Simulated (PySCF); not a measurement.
# GeN: changing the method

Starting from one script, swap the method and compare what comes out for GeN.

Program: PySCF 2.14.0. Level of theory: method and basis as typed in the scripts. These are calculated values, not measurements.

3 further runs of the same task are left out: 3 that didn't finish.

## 1. Where the work starts

GeN: 2 atoms, charge 0, spin multiplicity 2.

Bond lengths: Ge1–N2 1.633 Å.

## 2. The base run

File input.py:

```python
from pyscf import gto, dft

mol = gto.M(
    atom='Ge 0 0 0; N 0 0 1.633',
    basis='crenbl',
    ecp={'Ge': 'crenbl', 'N': 'crenbl'},
    charge=0,
    spin=1,
    verbose=4,
)
mf = dft.UKS(mol, xc='revpbe')
mf.kernel()
mf.mulliken_pop()
mf.dip_moment()
print('orbital energies (hartree):', [e[max(0, n-3):n+3].round(4) for e, n in zip(mf.mo_energy, mol.nelec)])
```

Started as:

```bash
$ OMP_NUM_THREADS=1 python input.py
```

Standard output:

```text
PySCF version 2.14.0

[INPUT] verbose = 4
[INPUT] num. atoms = 2
[INPUT] num. electrons = 19
[INPUT] charge = 0
[INPUT] spin (= nelec alpha-beta = 2S) = 1
[INPUT] symmetry False subgroup None
[INPUT] Mole.unit = angstrom
[INPUT] Symbol           X                Y                Z      unit          X                Y                Z       unit  Magmom
[INPUT]  1 Ge     0.000000000000   0.000000000000   0.000000000000 AA    0.000000000000   0.000000000000   0.000000000000 Bohr   0.0
[INPUT]  2 N      0.000000000000   0.000000000000   1.633000000000 AA    0.000000000000   0.000000000000   3.085922761415 Bohr   0.0

nuclear repulsion = 22.6836526420086
number of shells = 18
number of NR pGTOs = 48
number of NR cGTOs = 48
basis = crenbl
ecp = {'Ge': 'crenbl', 'N': 'crenbl'}

******** <class 'pyscf.dft.uks.UKS'> ********
method = UKS
initial guess = minao
damping factor = 0
level_shift factor = 0
DIIS = <class 'pyscf.scf.diis.CDIIS'>
diis_start_cycle = 1
diis_space = 8
diis_damp = 0
SCF conv_tol = 1e-09
SCF conv_tol_grad = None
SCF max_cycles = 50
direct_scf = True
direct_scf_tol = 1e-13
number electrons alpha = 10  beta = 9
XC library pyscf.dft.libxc version 7.0.0
    S. Lehtola, C. Steigemann, M. J.T. Oliveira, and M. A.L. Marques.,  SoftwareX 7, 1–5 (2018)
XC functionals = revpbe
    Y. Zhang and W. Yang.,  Phys. Rev. Lett. 80, 890 (1998)
    J. P. Perdew, K. Burke, and M. Ernzerhof.,  Phys. Rev. Lett. 77, 3865 (1996)
    J. P. Perdew, K. Burke, and M. Ernzerhof.,  Phys. Rev. Lett. 78, 1396 (1997)
radial grids:
    Treutler-Ahlrichs [JCP 102, 346 (1995); DOI:10.1063/1.469408] (M4) radial grids

becke partition: Becke, JCP 88, 2547 (1988); DOI:10.1063/1.454033
pruning grids: <function nwchem_prune>
grids dens level: 3
symmetrized grids: False
atomic radii adjust function: <function treutler_atomic_radii_adjust>
small_rho_cutoff = 0
Set gradient conv threshold to 3.16228e-05
tot grids = 34544
init E= -101.180805727516
[... the frontier-level lines of each cycle are left out ...]

cycle= 1 E= -106.134277242997  delta_E= -4.95  |g|= 0.711  |ddm|= 1.73
cycle= 2 E= -102.849039273714  delta_E= 3.29  |g|= 1.78  |ddm|= 6.86
cycle= 3 E= -106.203668721628  delta_E= -3.35  |g|= 0.58  |ddm|= 6.88
cycle= 4 E= -106.371385251647  delta_E= -0.168  |g|= 0.177  |ddm|= 0.299
cycle= 5 E= -106.388890068322  delta_E= -0.0175  |g|= 0.077  |ddm|= 0.14
cycle= 6 E= -106.390853248614  delta_E= -0.00196  |g|= 0.0427  |ddm|= 0.0421
cycle= 7 E= -106.391436314817  delta_E= -0.000583  |g|= 0.0287  |ddm|= 0.0175
cycle= 8 E= -106.391895809225  delta_E= -0.000459  |g|= 0.00369  |ddm|= 0.0194
cycle= 9 E= -106.391904191787  delta_E= -8.38e-06  |g|= 0.000533  |ddm|= 0.00522
cycle= 10 E= -106.391904873536  delta_E= -6.82e-07  |g|= 0.000517  |ddm|= 0.00155
cycle= 11 E= -106.391905398281  delta_E= -5.25e-07  |g|= 0.000111  |ddm|= 0.00149
cycle= 12 E= -106.391905466507  delta_E= -6.82e-08  |g|= 3.53e-05  |ddm|= 0.000822
cycle= 13 E= -106.391905467417  delta_E= -9.1e-10  |g|= 6.14e-06  |ddm|= 6.96e-05
Extra cycle  E= -106.391905467371  delta_E= 4.62e-11  |g|= 1.08e-05  |ddm|= 1.15e-05
converged SCF energy = -106.391905467371  <S^2> = 0.76241126  2S+1 = 2.012373
 ** Mulliken pop       alpha | beta **
pop of  0 Ge 4s       -0.14942 | -0.15317
pop of  0 Ge 5s        0.54398 | 0.55893
pop of  0 Ge 6s        0.55014 | 0.49389
pop of  0 Ge 4px      -0.00301 | -0.00364
pop of  0 Ge 4py      -0.00301 | -0.00364
pop of  0 Ge 4pz      -0.00620 | -0.00150
pop of  0 Ge 5px       0.15882 | 0.18988
pop of  0 Ge 5py       0.15882 | 0.18988
pop of  0 Ge 5pz       0.28946 | 0.08693
pop of  0 Ge 6px       0.11600 | 0.14958
pop of  0 Ge 6py       0.11600 | 0.14958
pop of  0 Ge 6pz       0.06945 | 0.02257
pop of  0 Ge 3dxy      0.01756 | 0.01756
pop of  0 Ge 3dyz      0.01755 | 0.01756
pop of  0 Ge 3dz^2     0.01749 | 0.01743
pop of  0 Ge 3dxz      0.01755 | 0.01756
pop of  0 Ge 3dx2-y2    0.01756 | 0.01756
pop of  0 Ge 4dxy      0.19836 | 0.19829
pop of  0 Ge 4dyz      0.19818 | 0.19830
pop of  0 Ge 4dz^2     0.19736 | 0.19668
pop of  0 Ge 4dxz      0.19818 | 0.19830
pop of  0 Ge 4dx2-y2    0.19836 | 0.19829
pop of  0 Ge 5dxy      0.48666 | 0.48650
pop of  0 Ge 5dyz      0.48618 | 0.48655
pop of  0 Ge 5dz^2     0.48453 | 0.48345
pop of  0 Ge 5dxz      0.48618 | 0.48655
pop of  0 Ge 5dx2-y2    0.48666 | 0.48650
pop of  0 Ge 6dxy      0.29742 | 0.29766
pop of  0 Ge 6dyz      0.29788 | 0.29731
pop of  0 Ge 6dz^2     0.29725 | 0.29656
pop of  0 Ge 6dxz      0.29788 | 0.29731
pop of  0 Ge 6dx2-y2    0.29742 | 0.29766
pop of  1 N 2s       -0.03017 | -0.02810
pop of  1 N 3s        0.47821 | 0.43507
pop of  1 N 4s        0.24036 | 0.23305
pop of  1 N 5s        0.25078 | 0.23895
pop of  1 N 2px       0.01096 | 0.00965
pop of  1 N 2py       0.01096 | 0.00965
pop of  1 N 2pz       0.01447 | 0.00166
pop of  1 N 3px       0.12190 | 0.10750
pop of  1 N 3py       0.12190 | 0.10750
pop of  1 N 3pz       0.15685 | 0.01973
pop of  1 N 4px       0.31800 | 0.28175
pop of  1 N 4py       0.31800 | 0.28175
pop of  1 N 4pz       0.41344 | 0.07246
pop of  1 N 5px       0.27753 | 0.26556
pop of  1 N 5py       0.27753 | 0.26556
pop of  1 N 5pz       0.18202 | 0.02541
In total            10.00000 | 9.00000
 ** Mulliken atomic charges   ( Nelec_alpha | Nelec_beta ) **
charge of  0Ge =      0.48987  (     6.83725      6.67287 )
charge of  1N =     -0.48987  (     3.16275      2.32713 )
Dipole moment(X, Y, Z, Debye): -0.00000,  0.00000, -2.88301
orbital energies (hartree): [array([-0.2693, -0.2501, -0.2501, -0.08  , -0.08  ,  0.0297]), array([-0.3685, -0.235 , -0.235 , -0.1902, -0.0707, -0.0707])]
```

Wall time 2.5 s (1 thread of Arm Neoverse V1, shared host); peak memory 0.18 GiB.

It gives: E(SCF) = -106.391905 Eh, 13 cycles, ⟨S²⟩ = 0.762, μ = 2.88 D.

The bond length is a typed value, not an optimised one.

## 3. RKS


File input.py:

```python
from pyscf import gto, dft

mol = gto.M(
    atom='Ge 0 0 0; N 0 0 1.633',
    basis='crenbl',
    ecp={'Ge': 'crenbl', 'N': 'crenbl'},
    charge=0,
    spin=1,
    verbose=4,
)
mf = dft.RKS(mol, xc='revpbe')
mf.kernel()
mf.mulliken_pop()
mf.dip_moment()
print('orbital energies (hartree):', mf.mo_energy[..., max(0, mol.nelec[1]-3):mol.nelec[0]+3].round(4))
```

Started as:

```bash
$ OMP_NUM_THREADS=1 python input.py
```

Standard output:

```text
[... 20 set-up lines left out, the same as in an earlier log ...]
******** <class 'pyscf.dft.roks.ROKS'> ********
method = ROKS
[... 12 set-up lines left out, the same as in an earlier log ...]
num. doubly occ = 9  num. singly occ = 1
[... 17 set-up lines left out, the same as in an earlier log ...]
init E= -101.180805727516
  HOMO = -0.299664187097503  LUMO = -0.11492687816801  gap/eV = 5.02696
cycle= 1 E= -106.134277242996  delta_E= -4.95  |g|= 0.954  |ddm|= 1.73
  HOMO = -0.0119734220203527  LUMO = 0.100545804851397  gap/eV = 3.06180
cycle= 2 E= -102.753861783937  delta_E= 3.38  |g|= 2.26  |ddm|= 7.53
  HOMO = -0.258437150649898  LUMO = -0.0736302600805551  gap/eV = 5.02885
cycle= 3 E= -105.913554459203  delta_E= -3.16  |g|= 1.19  |ddm|= 7.55
  HOMO = -0.257610074519701  LUMO = -0.0755098386440082  gap/eV = 4.95520
cycle= 4 E= -106.064502353123  delta_E= -0.151  |g|= 0.962  |ddm|= 0.141
  HOMO = -0.267129615027454  LUMO = -0.0883931239188251  gap/eV = 4.86367
cycle= 5 E= -106.18469308972  delta_E= -0.12  |g|= 0.817  |ddm|= 0.213
  HOMO = -0.258414187281038  LUMO = -0.0815285771745699  gap/eV = 4.81330
cycle= 6 E= -106.159299981458  delta_E= 0.0254  |g|= 0.843  |ddm|= 0.113
  HOMO = -0.26203065308215  LUMO = -0.0831041667519583  gap/eV = 4.86884
cycle= 7 E= -106.139537821747  delta_E= 0.0198  |g|= 0.877  |ddm|= 0.0275
  HOMO = -0.264683489953423  LUMO = -0.0876954429957827  gap/eV = 4.81609
cycle= 8 E= -106.194888936555  delta_E= -0.0554  |g|= 0.786  |ddm|= 0.0991
  HOMO = -0.262325724698136  LUMO = -0.0819312090132393  gap/eV = 4.90878
cycle= 9 E= -106.183600874528  delta_E= 0.0113  |g|= 0.794  |ddm|= 0.0845
  HOMO = -0.260335866310244  LUMO = -0.0837778627500456  gap/eV = 4.80439
cycle= 10 E= -106.266519954117  delta_E= -0.0829  |g|= 0.62  |ddm|= 0.12
  HOMO = -0.227480307080956  LUMO = -0.0732533126245218  gap/eV = 4.19673
cycle= 11 E= -106.388778131115  delta_E= -0.122  |g|= 0.0728  |ddm|= 0.305
  HOMO = -0.233277605554015  LUMO = -0.0764497857199246  gap/eV = 4.26750
cycle= 12 E= -106.390604411218  delta_E= -0.00183  |g|= 0.0144  |ddm|= 0.0889
  HOMO = -0.231391982951956  LUMO = -0.0755435581073966  gap/eV = 4.24085
cycle= 13 E= -106.390658449809  delta_E= -5.4e-05  |g|= 0.00635  |ddm|= 0.0119
  HOMO = -0.231303921785238  LUMO = -0.0755601640320736  gap/eV = 4.23800
cycle= 14 E= -106.390669397311  delta_E= -1.09e-05  |g|= 0.00145  |ddm|= 0.00381
  HOMO = -0.231425340030177  LUMO = -0.0756151072931715  gap/eV = 4.23981
cycle= 15 E= -106.390669973608  delta_E= -5.76e-07  |g|= 0.000488  |ddm|= 0.0012
  HOMO = -0.231398966222742  LUMO = -0.0756092335091001  gap/eV = 4.23925
cycle= 16 E= -106.390670050912  delta_E= -7.73e-08  |g|= 7.41e-06  |ddm|= 0.00029
  HOMO = -0.231397780985391  LUMO = -0.0756083439481219  gap/eV = 4.23925
cycle= 17 E= -106.390670050927  delta_E= -1.54e-11  |g|= 1.47e-06  |ddm|= 7.87e-06
  HOMO = -0.231397787698535  LUMO = -0.0756084440193182  gap/eV = 4.23924
Extra cycle  E= -106.390670050925  delta_E= 2.05e-12  |g|= 2.8e-06  |ddm|= 3.61e-06
converged SCF energy = -106.390670050925
 ** Mulliken pop  **
pop of  0 Ge 4s          -0.30273
pop of  0 Ge 5s           1.10364
pop of  0 Ge 6s           1.04462
pop of  0 Ge 4px         -0.00666
pop of  0 Ge 4py         -0.00666
pop of  0 Ge 4pz         -0.00768
pop of  0 Ge 5px          0.34901
pop of  0 Ge 5py          0.34901
pop of  0 Ge 5pz          0.37519
pop of  0 Ge 6px          0.26505
pop of  0 Ge 6py          0.26505
pop of  0 Ge 6pz          0.09125
pop of  0 Ge 3dxy         0.03512
pop of  0 Ge 3dyz         0.03511
pop of  0 Ge 3dz^2        0.03491
pop of  0 Ge 3dxz         0.03511
pop of  0 Ge 3dx2-y2      0.03512
pop of  0 Ge 4dxy         0.39665
pop of  0 Ge 4dyz         0.39648
pop of  0 Ge 4dz^2        0.39403
pop of  0 Ge 4dxz         0.39648
pop of  0 Ge 4dx2-y2      0.39665
pop of  0 Ge 5dxy         0.97316
pop of  0 Ge 5dyz         0.97273
pop of  0 Ge 5dz^2        0.96796
pop of  0 Ge 5dxz         0.97273
pop of  0 Ge 5dx2-y2      0.97316
pop of  0 Ge 6dxy         0.59508
pop of  0 Ge 6dyz         0.59519
pop of  0 Ge 6dz^2        0.59383
pop of  0 Ge 6dxz         0.59519
pop of  0 Ge 6dx2-y2      0.59507
pop of  1 N 2s           -0.05832
pop of  1 N 3s            0.91387
pop of  1 N 4s            0.47527
pop of  1 N 5s            0.48667
pop of  1 N 2px           0.02061
pop of  1 N 2py           0.02061
pop of  1 N 2pz           0.01607
pop of  1 N 3px           0.22933
pop of  1 N 3py           0.22933
pop of  1 N 3pz           0.17603
pop of  1 N 4px           0.59972
pop of  1 N 4py           0.59972
pop of  1 N 4pz           0.48495
pop of  1 N 5px           0.54343
pop of  1 N 5py           0.54343
pop of  1 N 5pz           0.21045
 ** Mulliken atomic charges  **
charge of    0Ge =      0.49117
charge of    1N =     -0.49117
Dipole moment(X, Y, Z, Debye):  0.00000, -0.00000, -2.91297
orbital energies (hartree): [-0.3841 -0.2423 -0.2423 -0.2314 -0.0756 -0.0756  0.0363]
```

It took 3 s on 1 thread of Arm Neoverse V1, shared host.

This run: E(SCF) = -106.390670 Eh (+0.0336 eV from the base), μ = 2.91 D.

[end of part 1 of 2]
